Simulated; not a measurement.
**GePH5+ (doublet): one geometry, many settings**

What do other methods and options give for GePH5+ (doublet) at this geometry, and how long do they take?

Method: the settings change from run to run; program: unnamed code, Gaussian basis.

12 further runs of the same task are left out: 6 that didn't finish, 6 set aside as unsound or not needed.

## (1) The geometry

The geometry is a PBE0/def2-TZVP stationary point (not a proven minimum) of the parent state, kept for this charge and spin. No spin-orbit coupling is included. The filled d shell of Ge may be among the frozen orbitals whatever the setting's name suggests; the logs give the count.

7 atoms, charge 1, spin multiplicity 2.

Atoms are counted from 1 here; the program's logs count them from 0.

Bond lengths: Ge1–P2 2.322 Å, Ge1–H3 1.537 Å, Ge1–H4 1.537 Å, Ge1–H5 1.538 Å, P2–H6 1.421 Å, P2–H7 1.421 Å. Angles: P2–Ge1–H3 108.1°, P2–Ge1–H4 108.1°, P2–Ge1–H5 113.2°, H3–Ge1–H4 109.0°, H3–Ge1–H5 109.2°, H4–Ge1–H5 109.2°, Ge1–P2–H6 93.8°, Ge1–P2–H7 93.8°, H6–P2–H7 93.1°.

## (2) CCSD(T) on UHF/STO-3G

in.yaml reads:

```yaml
crystal:
  periodic: [false, false, false]
  atoms:
    - {symbol: Ge, position_ang: [-0.019400, 0.000000, 0.692332]}
    - {symbol: P, position_ang: [0.103187, -0.000001, -1.626866]}
    - {symbol: H, position_ang: [0.708145, -1.251254, 1.209657]}
    - {symbol: H, position_ang: [0.708144, 1.251256, 1.209656]}
    - {symbol: H, position_ang: [-1.462963, 0.000000, 1.222775]}
    - {symbol: H, position_ang: [-0.863073, -1.031331, -1.771848]}
    - {symbol: H, position_ang: [-0.863074, 1.031328, -1.771848]}
basis:
  gaussian: {orbitals: STO-3G}
total_charge: 1
magnetization: {spin_polarized: true, initial_magnetization: 1}
correlation: {method: ccsd_t, electrons: all}
scf: {lower_state_search: off}
```

Command:

```sh
$ dft run in.yaml --threads 1 --pin off --events-out ev --progress --plain --max-ram 2393MiB
```

The log of the run, shortened:

```text
Functional definition: HF
  name "HF"
  cite "Fock, Z. Phys. 61, 126 (1930) doi:10.1007/BF01340294"
  parent pbe
[...]
343 factors; integrals over basis functions are off by at most 2.3e-5 eV
[...]
mean field -65072.00140649 eV, -2391.3519443017 hartree, gradient 6.6e-6 eV, S^2 0.756050; 0 other end points of the search recorded, 0 dependent functions left out
reference -65072.00140649 eV, -2391.3519443017 hartree; 26, 25 occupied and 6, 7 virtual orbitals, 343 factors
second order -2.08788480 eV of doubles, -0.00000000 eV of singles
cycle   1  -2.69583284 eV  change   -6.1e-1 eV  update   6.9e-2
[...]
cycle  11  -3.06413666 eV  change    1.1e-5 eV  update   5.2e-5
perturbative correction -0.03039125 eV, -0.0011168579 hartree
Total energy: -65075.09593440 eV, -2391.4656661048 hartree
Checks for a lower state left out: stability, starts, cluster_reference, orbital_swaps, neighbouring_geometries, increment
```

Wall time 2.8 s (1 thread of Intel Xeon at 2.50GHz, shared host).

From the report: ⟨S²⟩ of the determinant 0.756 (pure doublet: 0.75); correlation -3.0945 eV; T1 0.005; largest double amplitude 0.08.

## (3) CCSD(T) on ROHF/STO-3G

in.yaml, as its differences from that of step 2:

```diff
@@ -13,4 +13,3 @@
 total_charge: 1
-magnetization: {spin_polarized: true, initial_magnetization: 1}
-correlation: {method: ccsd_t, electrons: all}
-scf: {lower_state_search: off}
+magnetization: {spin_polarized: false, initial_magnetization: 1}
+correlation: {method: ccsd_t, electrons: outside_noble_gas, diis_vectors: 2}
```

Same command.

The log of the run, shortened:

```text
Functional definition: HF
  name "HF"
  cite "Fock, Z. Phys. 61, 126 (1930) doi:10.1007/BF01340294"
  parent pbe
[...]
343 factors; integrals over basis functions are off by at most 2.3e-5 eV
[...]
mean field -65071.97416269 eV, -2391.3509431107 hartree, gradient 2.5e-6 eV, S^2 0.750000; 1 other end points of the search recorded, 0 dependent functions left out
[...]
determinant -65071.97416269 eV, -2391.3509431107 hartree, with singles and doubles -65074.91446481 eV, -2391.4589972204 hartree
determinant -65069.14456490 eV, -2391.2469573098 hartree, with singles and doubles -65072.23392265 eV, -2391.3604891129 hartree
19 core orbitals not correlated, not the lowest: weight in the atoms' cores, before any rotation towards them, 0.936 or more for the frozen orbitals, at most 0.045 for the correlated occupied ones
reference -65071.97416269 eV, -2391.3509431107 hartree; 7, 6 occupied and 6, 7 virtual orbitals, 343 factors
second order -1.94243780 eV of doubles, -0.01077243 eV of singles
cycle   1  -2.94015916 eV  change    1.4e-4 eV  update   5.2e-4
[...]
cycle   7  -2.94011489 eV  change   -1.5e-5 eV  update   1.3e-5
perturbative correction -0.02293569 eV, -0.0008428710 hartree
Total energy: -65074.93721327 eV, -2391.4598332108 hartree
```

Run time: 2.2 s. Hardware: 1 thread of Intel Xeon at 2.50GHz, shared host.

From the report: correlation -2.9631 eV; T1 0.011; largest double amplitude 0.08.

## (4) NEVPT2(5,4)/STO-3G

in.yaml, as its differences from that of step 3:

```diff
@@ -14,2 +14,3 @@
 magnetization: {spin_polarized: false, initial_magnetization: 1}
-correlation: {method: ccsd_t, electrons: outside_noble_gas, diis_vectors: 2}
+correlation: {method: sc_nevpt2, electrons: all, active_space: {window: {electrons: 5, orbitals: 4}}}
+accuracy: high
```

The command is unchanged.

The log of the run, shortened:

```text
Functional definition: HF
  name "HF"
  cite "Fock, Z. Phys. 61, 126 (1930) doi:10.1007/BF01340294"
  parent pbe
[...]
504 factors; integrals over basis functions are off by at most 3.6e-9 eV
[...]
mean field -65071.97433717 eV, -2391.3509495227 hartree, gradient 2.5e-8 eV, S^2 0.750000; 0 other end points of the search recorded, 0 dependent functions left out
reference -65071.97433717 eV, -2391.3509495227 hartree; 26, 25 occupied and 6, 7 virtual orbitals, 504 factors
state -65072.54153616 eV, -2391.3717937009 hartree
state -65072.54153616 eV, -2391.3717937009 hartree; corrected -65074.24910995 eV, -2391.4345458804 hartree
state -65072.23814506 eV, -2391.3606442836 hartree
state -65072.23814506 eV, -2391.3606442836 hartree; corrected -65074.13210925 eV, -2391.4302461841 hartree
state -65072.54153616 eV, -2391.3717937009 hartree; corrected -65074.24910995 eV, -2391.4345458804 hartree
Total energy: -65074.24910995 eV, -2391.4345458804 hartree
```

It took 8 s on 1 thread of Intel Xeon at 2.50GHz, shared host.

From the report: 24 determinants; active occupations 2.00, 1.97, 1.00, 0.03.

## (5) BCCD(T) on UHF/STO-3G

in.yaml, as its differences from that of step 4:

```diff
@@ -13,4 +13,5 @@
 total_charge: 1
-magnetization: {spin_polarized: false, initial_magnetization: 1}
-correlation: {method: sc_nevpt2, electrons: all, active_space: {window: {electrons: 5, orbitals: 4}}}
-accuracy: high
+magnetization: {spin_polarized: true, initial_magnetization: 1}
+correlation: {method: bccd_t, electrons: valence, diis_vectors: 1}
+scf: {lower_state_search: off}
+output: {forces: true}
```

The command is unchanged.

The log of the run, shortened:

```text
Functional definition: HF
  name "HF"
  cite "Fock, Z. Phys. 61, 126 (1930) doi:10.1007/BF01340294"
  parent pbe
[...]
343 factors; integrals over basis functions are off by at most 2.3e-5 eV
[...]
mean field -65072.00140649 eV, -2391.3519443017 hartree, gradient 6.6e-6 eV, S^2 0.756050; 0 other end points of the search recorded, 0 dependent functions left out
14 core orbitals not correlated: weight in the atoms' cores, before any rotation towards them, 1.000 or more for the frozen orbitals, at most 0.000 for the correlated occupied ones
reference -65072.00140649 eV, -2391.3519443017 hartree; 12, 11 occupied and 6, 7 virtual orbitals, 343 factors
second order -2.00334989 eV of doubles, -0.00000000 eV of singles
cycle   1  -2.62558312 eV  change   -6.2e-1 eV  update   6.9e-2
[...]
cycle  35  -2.98850106 eV  change   -1.2e-8 eV  update   1.1e-6
perturbative correction -0.02780650 eV, -0.0010218702 hartree
[...]
Total energy: -65075.01771406 eV, -2391.4627915603 hartree
Atom 0 at    -0.019400     0.000000     0.692332 Å, force     1.612138     0.000002     3.231801 eV/Å
Atom 1 at     0.103187    -0.000001    -1.626866 Å, force    -2.391708    -0.000000     1.581596 eV/Å
Atom 2 at     0.708145    -1.251254     1.209657 Å, force    -0.611686     0.988966    -0.752737 eV/Å
Atom 3 at     0.708144     1.251256     1.209656 Å, force    -0.611685    -0.988967    -0.752736 eV/Å
Atom 4 at    -1.462963     0.000000     1.222775 Å, force     0.892452    -0.000000    -1.269450 eV/Å
Atom 5 at    -0.863073    -1.031331    -1.771848 Å, force     0.555245    -0.314339    -1.019236 eV/Å
Atom 6 at    -0.863074     1.031328    -1.771848 Å, force     0.555244     0.314338    -1.019237 eV/Å
Dipole moment:    -0.062293    -0.000000    -0.955923 e Å
Checks for a lower state left out: starts, cluster_reference, orbital_swaps, neighbouring_geometries, increment
```

Wall time 5.5 s (1 thread of Intel Xeon at 2.50GHz, shared host).

From the report: ⟨S²⟩ of the determinant 0.756 (pure doublet: 0.75); correlation -3.0163 eV; largest double amplitude 0.08.

## (6) CCSD on ROHF/6-31G*

in.yaml, as its differences from that of step 5:

```diff
@@ -11,7 +11,6 @@
 basis:
-  gaussian: {orbitals: STO-3G}
+  gaussian: {orbitals: "6-31G*", fitting: {mean_field: def2-universal-jkfit}}
 total_charge: 1
-magnetization: {spin_polarized: true, initial_magnetization: 1}
-correlation: {method: bccd_t, electrons: valence, diis_vectors: 1}
-scf: {lower_state_search: off}
+magnetization: {spin_polarized: false, initial_magnetization: 1}
+correlation: {method: ccsd, electrons: valence}
 output: {forces: true}
```

Same command.

The log of the run, shortened:

```text
Functional definition: HF
  name "HF"
  cite "Fock, Z. Phys. 61, 126 (1930) doi:10.1007/BF01340294"
  parent pbe
[...]
484 factors; integrals over basis functions are off by at most 8.6e-2 eV
[...]
mean field -65807.14217749 eV, -2418.3678693396 hartree, gradient 1.8e-6 eV, S^2 0.750000; 4 other end points of the search recorded, 0 dependent functions left out
determinant -65807.14217749 eV, -2418.3678693396 hartree, with singles and doubles -65817.13090593 eV, -2418.7349483392 hartree
determinant -65804.05172427 eV, -2418.2542972788 hartree, with singles and doubles -65814.65268116 eV, -2418.6438752586 hartree
14 core orbitals not correlated: weight in the atoms' cores, before any rotation towards them, 1.000 or more for the frozen orbitals, at most 0.000 for the correlated occupied ones
reference -65807.14217749 eV, -2418.3678693396 hartree; 12, 11 occupied and 38, 39 virtual orbitals, 484 factors
second order -9.19450280 eV of doubles, -0.04811930 eV of singles
cycle   1  -9.98667652 eV  change    2.1e-3 eV  update   2.1e-3
[...]
cycle  12  -9.98837266 eV  change    1.1e-6 eV  update   5.3e-7
[...]
Total energy: -65817.13055015 eV, -2418.7349352646 hartree
Atom 0 at    -0.019400     0.000000     0.692332 Å, force     1.514825     0.000002     2.377860 eV/Å
Atom 1 at     0.103187    -0.000001    -1.626866 Å, force    -2.105183    -0.000001     0.629088 eV/Å
Atom 2 at     0.708145    -1.251254     1.209657 Å, force     0.050477    -0.147532    -0.274036 eV/Å
Atom 3 at     0.708144     1.251256     1.209656 Å, force     0.050477     0.147532    -0.274036 eV/Å
Atom 4 at    -1.462963     0.000000     1.222775 Å, force    -0.508356    -0.000001    -0.755790 eV/Å
Atom 5 at    -0.863073    -1.031331    -1.771848 Å, force     0.498880    -0.292015    -0.851543 eV/Å
Atom 6 at    -0.863074     1.031328    -1.771848 Å, force     0.498880     0.292014    -0.851543 eV/Å
Dipole moment:    -0.116322    -0.000000    -0.757968 e Å
```

Run time: 38 s. Hardware: 1 thread of Intel Xeon at 2.50GHz, shared host; peak memory 0.25 GiB.

From the report: correlation -9.9884 eV; T1 0.019; largest double amplitude 0.05.

## (7) MRCISD+Q(relaxed)(3,4)/STO-3G

in.yaml, as its differences from that of step 6:

```diff
@@ -11,6 +11,6 @@
 basis:
-  gaussian: {orbitals: "6-31G*", fitting: {mean_field: def2-universal-jkfit}}
+  gaussian: {orbitals: STO-3G}
 total_charge: 1
 magnetization: {spin_polarized: false, initial_magnetization: 1}
-correlation: {method: ccsd, electrons: valence}
-output: {forces: true}
+correlation: {method: fic_mrcisd_q_relaxed, electrons: outside_noble_gas, active_space: {window: {electrons: 3, orbitals: 4}}}
+scf: {lower_state_search: off}
```

The command is unchanged.

The log of the run, shortened:

```text
Functional definition: HF
  name "HF"
  cite "Fock, Z. Phys. 61, 126 (1930) doi:10.1007/BF01340294"
  parent pbe
[...]
343 factors; integrals over basis functions are off by at most 2.3e-5 eV
[...]
mean field -65071.97416269 eV, -2391.3509431107 hartree, gradient 2.5e-6 eV, S^2 0.750000; 0 other end points of the search recorded, 0 dependent functions left out
reference -65071.97416269 eV, -2391.3509431107 hartree; 26, 25 occupied and 6, 7 virtual orbitals, 343 factors
state -65072.51664553 eV, -2391.3708789872 hartree
contracted CI cycle   1: correlation 0.00000000 eV, 0.0000000000 hartree, residual 9.04e0 eV
contracted CI cycle   2: correlation -2.21263417 eV, -0.0813128061 hartree, residual 1.66e0 eV
contracted CI cycle   3: correlation -2.28161619 eV, -0.0838478484 hartree, residual 4.04e-1 eV
contracted CI cycle   4: correlation -2.28650762 eV, -0.0840276054 hartree, residual 1.52e-1 eV
contracted CI cycle   5: correlation -2.28725743 eV, -0.0840551600 hartree, residual 5.38e-2 eV
contracted CI cycle   6: correlation -2.28735984 eV, -0.0840589236 hartree, residual 2.18e-2 eV
contracted CI cycle   7: correlation -2.28737820 eV, -0.0840595985 hartree, residual 9.28e-3 eV
contracted CI cycle   8: correlation -2.28738101 eV, -0.0840597016 hartree, residual 3.31e-3 eV
contracted CI cycle   9: correlation -2.28738136 eV, -0.0840597145 hartree, residual 1.24e-3 eV
state -65072.51664553 eV, -2391.3708789872 hartree; corrected -65074.96009543 eV, -2391.4606741148 hartree
Total energy: -65074.96009543 eV, -2391.4606741148 hartree
Checks for a lower state left out: stability, starts, cluster_reference, orbital_swaps, neighbouring_geometries, increment
```

Run time: 2.6 s. Hardware: 1 thread of Intel Xeon at 2.50GHz, shared host.

From the report: 24 determinants; active occupations 1.97, 1.00, 0.03, 0.00.

## (8) MP2 on UHF/cc-pVDZ

in.yaml, as its differences from that of step 7:

```diff
@@ -11,6 +11,5 @@
 basis:
-  gaussian: {orbitals: STO-3G}
+  gaussian: {orbitals: cc-pVDZ}
 total_charge: 1
-magnetization: {spin_polarized: false, initial_magnetization: 1}
-correlation: {method: fic_mrcisd_q_relaxed, electrons: outside_noble_gas, active_space: {window: {electrons: 3, orbitals: 4}}}
-scf: {lower_state_search: off}
+magnetization: {spin_polarized: true, initial_magnetization: 1}
+correlation: {method: mp2, electrons: outside_noble_gas}
```

Same command.

The log of the run:

```text
Functional definition: HF
  name "HF"
  cite "Fock, Z. Phys. 61, 126 (1930) doi:10.1007/BF01340294"
  parent pbe
  exchange = exact_x
  correlation = 0
733 factors; integrals over basis functions are off by at most 1.2e-3 eV
mean field evaluation 1: about -65813.6577 eV, gradient 9.4e0 eV
mean field evaluation 2: about -65813.6628 eV, gradient 9.4e0 eV
mean field evaluation 4: about -65814.8403 eV, gradient 1.1e0 eV
mean field evaluation 8: about -65814.8780 eV, gradient 1.6e-2 eV
mean field -65814.87801867 eV, -2418.6521562597 hartree, gradient 1.7e-6 eV, S^2 0.762286; 0 other end points of the search recorded, 0 dependent functions left out
19 core orbitals not correlated: weight in the atoms' cores, before any rotation towards them, 0.999 or more for the frozen orbitals, at most 0.000 for the correlated occupied ones
reference -65814.87801867 eV, -2418.6521562597 hartree; 7, 6 occupied and 44, 45 virtual orbitals, 733 factors
second order -5.46306715 eV of doubles, -0.00000000 eV of singles
Total energy: -65820.34108583 eV, -2418.8529202746 hartree
```

Wall time 4.8 s (1 thread of Intel Xeon at 2.50GHz, shared host).

From the report: ⟨S²⟩ of the determinant 0.762 (pure doublet: 0.75).

## (9) MP2 on UHF/STO-3G

in.yaml, as its differences from that of step 8:

```diff
@@ -11,5 +11,7 @@
 basis:
-  gaussian: {orbitals: cc-pVDZ}
+  gaussian: {orbitals: STO-3G}
 total_charge: 1
 magnetization: {spin_polarized: true, initial_magnetization: 1}
-correlation: {method: mp2, electrons: outside_noble_gas}
+hamiltonian: {pseudopotentials: {relativity: none}}
+correlation: {method: mp2, electrons: valence}
+output: {forces: true}
```

Same command.

The log of the run, shortened:

```text
Functional definition: HF
  name "HF"
  cite "Fock, Z. Phys. 61, 126 (1930) doi:10.1007/BF01340294"
  parent pbe
[...]
343 factors; integrals over basis functions are off by at most 2.3e-5 eV
[...]
mean field -65072.00140649 eV, -2391.3519443017 hartree, gradient 6.6e-6 eV, S^2 0.756050; 0 other end points of the search recorded, 0 dependent functions left out
14 core orbitals not correlated: weight in the atoms' cores, before any rotation towards them, 1.000 or more for the frozen orbitals, at most 0.000 for the correlated occupied ones
reference -65072.00140649 eV, -2391.3519443017 hartree; 12, 11 occupied and 6, 7 virtual orbitals, 343 factors
second order -2.00334989 eV of doubles, -0.00000000 eV of singles
[...]
Total energy: -65074.00475637 eV, -2391.4255660520 hartree
Atom 0 at    -0.019400     0.000000     0.692332 Å, force     1.641622     0.000003     3.610987 eV/Å
Atom 1 at     0.103187    -0.000001    -1.626866 Å, force    -3.057142    -0.000001     1.608901 eV/Å
Atom 2 at     0.708145    -1.251254     1.209657 Å, force    -0.748671     1.226351    -0.884867 eV/Å
Atom 3 at     0.708144     1.251256     1.209656 Å, force    -0.748669    -1.226353    -0.884866 eV/Å
Atom 4 at    -1.462963     0.000000     1.222775 Å, force     1.181378    -0.000000    -1.425274 eV/Å
Atom 5 at    -0.863073    -1.031331    -1.771848 Å, force     0.865741    -0.034343    -1.012441 eV/Å
Atom 6 at    -0.863074     1.031328    -1.771848 Å, force     0.865741     0.034343    -1.012441 eV/Å
Dipole moment:    -0.064034    -0.000000    -0.960642 e Å
```

Wall time 2 s (1 thread of Intel Xeon at 2.50GHz, shared host).

From the report: ⟨S²⟩ of the determinant 0.756 (pure doublet: 0.75).

## (10) CCSD(T) on UHF/STO-3G

in.yaml, as its differences from that of step 9:

```diff
@@ -14,4 +14,3 @@
 magnetization: {spin_polarized: true, initial_magnetization: 1}
-hamiltonian: {pseudopotentials: {relativity: none}}
-correlation: {method: mp2, electrons: valence}
-output: {forces: true}
+correlation: {method: ccsd_t, electrons: outside_noble_gas}
+scf: {omitted_lower_state_checks: [cluster_reference]}
```

The command is unchanged.

The log of the run, shortened:

```text
Functional definition: HF
  name "HF"
  cite "Fock, Z. Phys. 61, 126 (1930) doi:10.1007/BF01340294"
  parent pbe
[...]
343 factors; integrals over basis functions are off by at most 2.3e-5 eV
[...]
mean field -65072.00140649 eV, -2391.3519443017 hartree, gradient 6.6e-6 eV, S^2 0.756050; 0 other end points of the search recorded, 0 dependent functions left out
19 core orbitals not correlated, not the lowest: weight in the atoms' cores, before any rotation towards them, 0.932 or more for the frozen orbitals, at most 0.050 for the correlated occupied ones
reference -65072.00140649 eV, -2391.3519443017 hartree; 7, 6 occupied and 6, 7 virtual orbitals, 343 factors
second order -1.93628264 eV of doubles, -0.00000000 eV of singles
cycle   1  -2.55133555 eV  change   -6.2e-1 eV  update   6.8e-2
[...]
cycle  11  -2.91374314 eV  change   -1.5e-5 eV  update   1.3e-5
perturbative correction -0.02281472 eV, -0.0008384253 hartree
Total energy: -65074.93796434 eV, -2391.4598608124 hartree
Checks for a lower state left out: cluster_reference
```

Run time: 1.6 s. Hardware: 1 thread of Intel Xeon at 2.50GHz, shared host.

From the report: ⟨S²⟩ of the determinant 0.756 (pure doublet: 0.75); correlation -2.9366 eV; T1 0.008; largest double amplitude 0.08.

## (11) All runs side by side

Where basis and cores are those of an earlier UCCSDT(Q)/cc-pVDZ run (-65821.8513 eV), and the state is the same kind, the miss against it is given.

| level | correlated | functions | energy (eV) | from UCCSDT(Q) (meV) | time |
| --- | --- | --- | --- | --- | --- |
| CCSD(T) on UHF/STO-3G | all | 32 | -65075.0959 |  | 2.8 s |
| CCSD(T) on ROHF/STO-3G | outside noble gas | 32 | -65074.9372 |  | 2.2 s |
| NEVPT2(5,4)/STO-3G | all | 32 | -65074.2491 |  | 8 s |
| BCCD(T) on UHF/STO-3G | valence | 32 | -65075.0177 |  | 5.5 s |
| CCSD on ROHF/6-31G* | valence | 64 | -65817.1306 |  | 38 s |
| MRCISD+Q(relaxed)(3,4)/STO-3G | outside noble gas | 32 | -65074.9601 |  | 2.6 s |
| MP2 on UHF/cc-pVDZ | outside noble gas | 70 | -65820.3411 | 1510.2 | 4.8 s |
| MP2 on UHF/STO-3G | valence | 32 | -65074.0048 |  | 2 s |
| CCSD(T) on UHF/STO-3G | outside noble gas | 32 | -65074.9380 |  | 1.6 s |

## (12) What came out

```
quantity                         value
    runs                             9
quickest  CCSD(T) on UHF/STO-3G, 1.6 s
 slowest     CCSD on ROHF/6-31G*, 38 s
```

In words: Total energies in different bases, with other cores or another treatment of relativity can't be set against each other. CCSD on ROHF/6-31G* took 24 times as long as CCSD(T) on UHF/STO-3G; the jobs differ in more than the method.
